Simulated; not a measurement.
**C4H9LiO: trial inputs and their diagnosis**

4 inputs were typed for C4H9LiO. Each is run as it stands; the log then has to tell whether the result can be used.

Method: the settings change from run to run; program: unnamed code, Gaussian basis.

### Step 1. The relaxed structure

An earlier PBE0-D4 in a triple-zeta def2 set relaxation fixed the geometry.

SMILES `[Li][O]C(C)(C)C`, 15 atoms, charge 0, spin multiplicity 1.

Atoms are counted from 1 here; the program's logs count them from 0.

Bond lengths: Li1–O2 1.582 Å, O2–C3 1.374 Å, C3–C4 1.532 Å, C3–C5 1.532 Å, C3–C6 1.532 Å, C4–H7 1.093 Å, C4–H8 1.094 Å, C4–H9 1.093 Å, C5–H10 1.093 Å, C5–H11 1.093 Å, C5–H12 1.094 Å, C6–H13 1.093 Å, C6–H14 1.094 Å, C6–H15 1.093 Å. Angles: Li1–O2–C3 180.0°, O2–C3–C4 109.8°, O2–C3–C5 109.8°, O2–C3–C6 109.8°, C4–C3–C5 109.2°, C4–C3–C6 109.1°, C5–C3–C6 109.2°, C3–C4–H7 109.7°, C3–C4–H8 112.3°, C3–C4–H9 109.7°, H7–C4–H8 108.5°, H7–C4–H9 108.2°, H8–C4–H9 108.5°, C3–C5–H10 109.7°, C3–C5–H11 109.7°, C3–C5–H12 112.3°, H10–C5–H11 108.2°, H10–C5–H12 108.5° and more.

Geometry (Å):

```xyz
15
C4H9LiO
Li    1.9174   -1.5592    1.9607
O     0.9550   -0.7782    0.9783
C     0.1185   -0.1005    0.1244
C    -1.3084   -0.6399    0.2598
C     0.5910   -0.2865   -1.3206
C     0.1260    1.3922    0.4672
H    -1.6523   -0.5159    1.2903
H    -2.0110   -0.1272   -0.4043
H    -1.3225   -1.7070    0.0219
H     1.6118    0.0906   -1.4257
H     0.5930   -1.3503   -1.5730
H    -0.0481    0.2387   -2.0371
H     1.1424    1.7853    0.3791
H    -0.5283    1.9725   -0.1907
H    -0.2062    1.5345    1.4991
```

### Step 2. Try 1

Input file in.yaml:

```yaml
crystal:
  periodic: [false, false, false]
  atoms:
    - {symbol: Li, position_ang: [1.924622, -1.646660, 1.926399]}
    - {symbol: O, position_ang: [1.053919, -0.651486, 1.017716]}
    - {symbol: C, position_ang: [0.110984, -0.144336, 0.128201]}
    - {symbol: C, position_ang: [-1.283038, -0.632165, 0.197488]}
    - {symbol: C, position_ang: [0.620142, -0.333983, -1.275080]}
    - {symbol: C, position_ang: [0.080008, 1.362389, 0.415480]}
    - {symbol: H, position_ang: [-1.670742, -0.500427, 1.231155]}
    - {symbol: H, position_ang: [-2.068752, -0.057941, -0.310031]}
    - {symbol: H, position_ang: [-1.251614, -1.871200, -0.054994]}
    - {symbol: H, position_ang: [1.708319, 0.078102, -1.476453]}
    - {symbol: H, position_ang: [0.468628, -1.581117, -1.652293]}
    - {symbol: H, position_ang: [0.036704, 0.244328, -2.012583]}
    - {symbol: H, position_ang: [1.047082, 1.751390, 0.423559]}
    - {symbol: H, position_ang: [-0.381211, 1.927712, -0.134016]}
    - {symbol: H, position_ang: [-0.146848, 1.536083, 1.512274]}
basis:
  gaussian: {orbitals: aug-pcseg-2}
hamiltonian: {xc: {name: wB97M-V}}
accuracy: high
output: {forces: true}
```

The run is started by

```console
dft run in.yaml --threads 4 --pin off --events-out ev --progress --plain --max-ram 10444MiB
```

The log of the run:

```text
Functional definition: wB97M-V
  name "wB97M-V"
  cite "Mardirossian & Head-Gordon, J. Chem. Phys. 144, 214110 (2016) doi:10.1063/1.4952647"
  cite "Becke, J. Chem. Phys. 107, 8554 (1997) doi:10.1063/1.475007"
  cite "Vydrov & Van Voorhis, J. Chem. Phys. 133, 244103 (2010) doi:10.1063/1.3521275"
  # Of w^i u^j: cxij and so on, Table III.
  parameter omega = 0.3/bohr
  parameter cx = 0.15
  parameter cx01 = 1.007
  parameter cx10 = 0.259
  parameter css00 = 0.443
  parameter css04 = -1.437
  parameter css10 = -4.535
  parameter css20 = -3.390
  parameter css43 = 4.278
  parameter cos00 = 1.000
  parameter cos10 = 1.358
  parameter cos20 = 2.924
  parameter cos21 = -8.812
  parameter cos60 = -1.390
  parameter cos61 = 9.142
  parameter b = 6.0
  parameter c = 0.01
  gx(w, u) = 1 - cx + cx01*u + cx10*w
  gss(w, u) = css00 + css04*u^4 + css10*w + css20*w^2 + css43*w^4*u^3
  gos(w, u) = cos00 + cos10*w + (cos20 + cos21*u)*w^2 + (cos60 + cos61*u)*w^6
  exchange = spin_sum(e_x_unif_sr(omega)*gx(b97_w, b97_u_x)) + cx*exact_x_sr(omega) + exact_x_lr(omega)
  correlation = spin_sum(e_c_pw_mod_same_spin*gss(b97_w, b97_u_same))
      + integral(e_c_pw_mod_opposite_spin*gos(b97_w_opposite, b97_u_opposite)) + vv10(b, c)
6875 factors; integrals over basis functions are off by at most 3.3e-9 eV
Error: with its integrals the run needs 12.81 GiB of memory, and 10.19 GiB are given
refused for memory
```

It took 46 s on 4 threads of AMD EPYC 7B13, shared host; peak memory 6.2 GiB.

Diagnosis: Its message: «with its integrals the run needs 12.81 GiB of memory, and 10.19 GiB are given» The job doesn't fit into the memory allowed. It asks for 12.81 GiB, and 10.19 GiB are there. What to do: raise the memory limit. Its coordinates are also moved off the relaxed structure.

### Step 3. Try 2

Input file in.yaml:

```yaml
crystal:
  periodic: [false, false, false]
  atoms:
    - {symbol: Li, position_ang: [1.917414, -1.559223, 1.960733]}
    - {symbol: O, position_ang: [0.954982, -0.778211, 0.978267]}
    - {symbol: C, position_ang: [0.118535, -0.100465, 0.124375]}
    - {symbol: C, position_ang: [-1.308426, -0.639903, 0.259823]}
    - {symbol: C, position_ang: [0.590952, -0.286483, -1.320581]}
    - {symbol: C, position_ang: [0.125958, 1.392232, 0.467173]}
    - {symbol: H, position_ang: [-1.652313, -0.515868, 1.290254]}
    - {symbol: H, position_ang: [-2.010986, -0.127209, -0.404344]}
    - {symbol: H, position_ang: [-1.322487, -1.706970, 0.021900]}
    - {symbol: H, position_ang: [1.611849, 0.090639, -1.425704]}
    - {symbol: H, position_ang: [0.592958, -1.350310, -1.573046]}
    - {symbol: H, position_ang: [-0.048074, 0.238674, -2.037101]}
    - {symbol: H, position_ang: [1.142439, 1.785313, 0.379090]}
    - {symbol: H, position_ang: [-0.528285, 1.972462, -0.190742]}
    - {symbol: H, position_ang: [-0.206218, 1.534521, 1.499102]}
basis:
  gaussian: {orbitals: cc-pVTZ-rifit}
hamiltonian: {xc: {name: HF}}
correlation: {method: mp2, electrons: outside_noble_gas}
```

Same command.

The log of the run:

```text
Functional definition: HF
  name "HF"
  cite "Fock, Z. Phys. 61, 126 (1930) doi:10.1007/BF01340294"
  parent pbe
  exchange = exact_x
  correlation = 0
Error: with its integrals the run needs 13.96 GiB of memory, and 10.19 GiB are given
refused for memory
```

Wall time 0.25 s (4 threads of AMD EPYC 7B13, shared host).

What is wrong: The program refused the input. The set cc-pVTZ-rifit is made for fitting, not for orbitals. The message speaks of memory, but more memory would only let a meaningless calculation run. Cure: name an orbital basis such as cc-pVTZ, and keep the fitting set for the fitting key.

### Step 4. Try 3

Input file in.yaml:

```yaml
crystal:
  periodic: [false, false, false]
  atoms:
    - {symbol: Li, position_ang: [1.713790, -1.842467, 1.871434]}
    - {symbol: O, position_ang: [0.897059, -0.747416, 1.050708]}
    - {symbol: C, position_ang: [0.117262, 0.059178, 0.180680]}
    - {symbol: C, position_ang: [-1.457900, -0.569292, 0.161953]}
    - {symbol: C, position_ang: [0.696068, -0.158001, -1.606384]}
    - {symbol: C, position_ang: [0.335652, 1.459251, 0.632186]}
    - {symbol: H, position_ang: [-1.576430, -0.440783, 1.727786]}
    - {symbol: H, position_ang: [-2.006633, -0.291718, -0.364211]}
    - {symbol: H, position_ang: [-1.307574, -1.511535, 0.065165]}
    - {symbol: H, position_ang: [1.714220, 0.246171, -1.252068]}
    - {symbol: H, position_ang: [0.710513, -1.004849, -1.577843]}
    - {symbol: H, position_ang: [-0.271546, 0.532853, -1.921800]}
    - {symbol: H, position_ang: [0.932774, 1.353774, 0.394826]}
    - {symbol: H, position_ang: [-0.418755, 2.175883, 0.021846]}
    - {symbol: H, position_ang: [-0.284535, 1.314410, 1.650752]}
basis:
  gaussian: {orbitals: cc-pVTZ}
hamiltonian: {xc: {name: r2SCAN0}, dispersion: d3bj}
relax: {f_tol: 0.0001, max_steps: 1}
```

The command is unchanged.

The log of the run:

```text
Warning: the engine holds no damping parameters fitted to this dispersion correction and functional, so the run takes those fitted to r2scan0 beside the three-body term, which d3bj leaves out (hamiltonian.dispersion, under Limitations)
Functional definition: r2SCAN0
  name "r2SCAN0"
  cite "Bursch, Neugebauer, Ehlert & Grimme, J. Chem. Phys. 156, 134105 (2022) doi:10.1063/5.0086040"
  cite "Furness, Kaplan, Ning, Perdew & Sun, J. Phys. Chem. Lett. 11, 8208 (2020) doi:10.1021/acs.jpclett.0c02405"
  cite "Furness, Kaplan, Ning, Perdew & Sun, J. Phys. Chem. Lett. 11, 9248 (2020) doi:10.1021/acs.jpclett.0c03077"
  parent r2scan
  parameter a = 0.25
  parameter k0 = 0.174
  parameter k1 = 0.065
  parameter a1 = 4.9479
  exchange = (1 - a)*r2scan_x(k0 = k0, k1 = k1, a1 = a1) + a*exact_x
  correlation = r2scan_c
1527 factors; their error is unknown
mean field evaluation 1: about -6507.6955 eV, gradient 9.3e1 eV
mean field evaluation 2: about -6437.8776 eV, gradient 1.6e2 eV
mean field evaluation 4: about -6525.9283 eV, gradient 1.3e1 eV
mean field evaluation 8: about -6526.4346 eV, gradient 2.3e-1 eV
mean field evaluation 16: about -6526.4208 eV, gradient 1.0e-2 eV
mean field -6526.42075654 eV, -239.8415390358 hartree, gradient 4.0e-5 eV, S^2 0.000000; 0 other end points of the search recorded, 0 dependent functions left out
the calculation of the forces begins
reference -6526.42077816 eV, -239.8415398304 hartree; 22, 22 occupied and 284, 284 virtual orbitals, 1527 factors
relax step   1: F+E_penalty+E_count = -6526.53617775 eV  Δ(F+E_penalty+E_count) = +0.000e0 eV  max|allowed force component| = 6.432e1 eV/Å  Δτ_max = 0.0000 Å  (33 SCF iters, accepted)
Error: geometry relaxation did not converge after 1 steps: max|allowed force component| = 6.43e1 eV/Å (threshold 1.0e-4). Raise `relax.max_steps` over both its present limit and 1, loosen `relax.f_tol`, or start from a geometry closer to equilibrium. Where this run's directory can be resumed (`checkpoint.write`), a resume goes on for up to `relax.max_steps` more
```

Wall time 8 s (4 threads of AMD EPYC 7B13, shared host); peak memory 1.1 GiB.

**Diagnosis.** It stopped unconverged. The relaxation is allowed too few steps for its threshold. The start was also shaken off the relaxed geometry, so there is far to go. Its coordinates are also moved off the relaxed structure (shortest distance 0.65 Å, against 1.09 Å), and have to be restored too. Cure: raise relax.max_steps.

### Step 5. Try 4

Input file in.yaml:

```yaml
crystal:
  periodic: [false, false, false]
  atoms:
    - {symbol: Li, position_ang: [1.917414, -1.559223, 1.960733]}
    - {symbol: O, position_ang: [0.954982, -0.778211, 0.978267]}
    - {symbol: C, position_ang: [0.118535, -0.100465, 0.124375]}
    - {symbol: C, position_ang: [-1.308426, -0.639903, 0.259823]}
    - {symbol: C, position_ang: [0.590952, -0.286483, -1.320581]}
    - {symbol: C, position_ang: [0.125958, 1.392232, 0.467173]}
    - {symbol: H, position_ang: [-1.652313, -0.515868, 1.290254]}
    - {symbol: H, position_ang: [-2.010986, -0.127209, -0.404344]}
    - {symbol: H, position_ang: [-1.322487, -1.706970, 0.021900]}
    - {symbol: H, position_ang: [1.611849, 0.090639, -1.425704]}
    - {symbol: H, position_ang: [0.592958, -1.350310, -1.573046]}
    - {symbol: H, position_ang: [-0.048074, 0.238674, -2.037101]}
    - {symbol: H, position_ang: [1.142439, 1.785313, 0.379090]}
    - {symbol: H, position_ang: [-0.528285, 1.972462, -0.190742]}
    - {symbol: H, position_ang: [-0.206218, 1.534521, 1.499102]}
basis:
  gaussian: {orbitals: "6-31++G**"}
magnetization: {spin_polarized: true, initial_magnetization: 1}
hamiltonian: {xc: {name: HF}}
correlation: {method: ccsd_t}
```

Launched as before.

The log of the run:

```text
Error: a molecule whose nuclei and cores have a total charge of 44 cannot have a net charge of 0 together with 1 unpaired electrons
```

Run time: 0.05 s. Hardware: 4 threads of AMD EPYC 7B13, shared host.

What is wrong: The program refused the input. The number of unpaired electrons doesn't fit the electron count. Cure: make charge and initial_magnetization agree: an even electron count takes an even number of unpaired electrons.

### Step 6. How the tries ended

| try | level | ended | cause | time |
| --- | --- | --- | --- | --- |
| 1 | wB97M-V/aug-pcseg-2 | refused | the job doesn't fit into the memory allowed | 46 s |
| 2 | MP2/cc-pVTZ-rifit | refused | the set cc-pVTZ-rifit is made for fitting, not for orbitals | 0.25 s |
| 3 | r2SCAN0/cc-pVTZ | not converged | the relaxation is allowed too few steps for its threshold | 8 s |
| 4 | CCSD(T)/6-31++G** | refused | the number of unpaired electrons doesn't fit the electron count | 0.05 s |

**Reading.** 3 refused, 1 not converged.
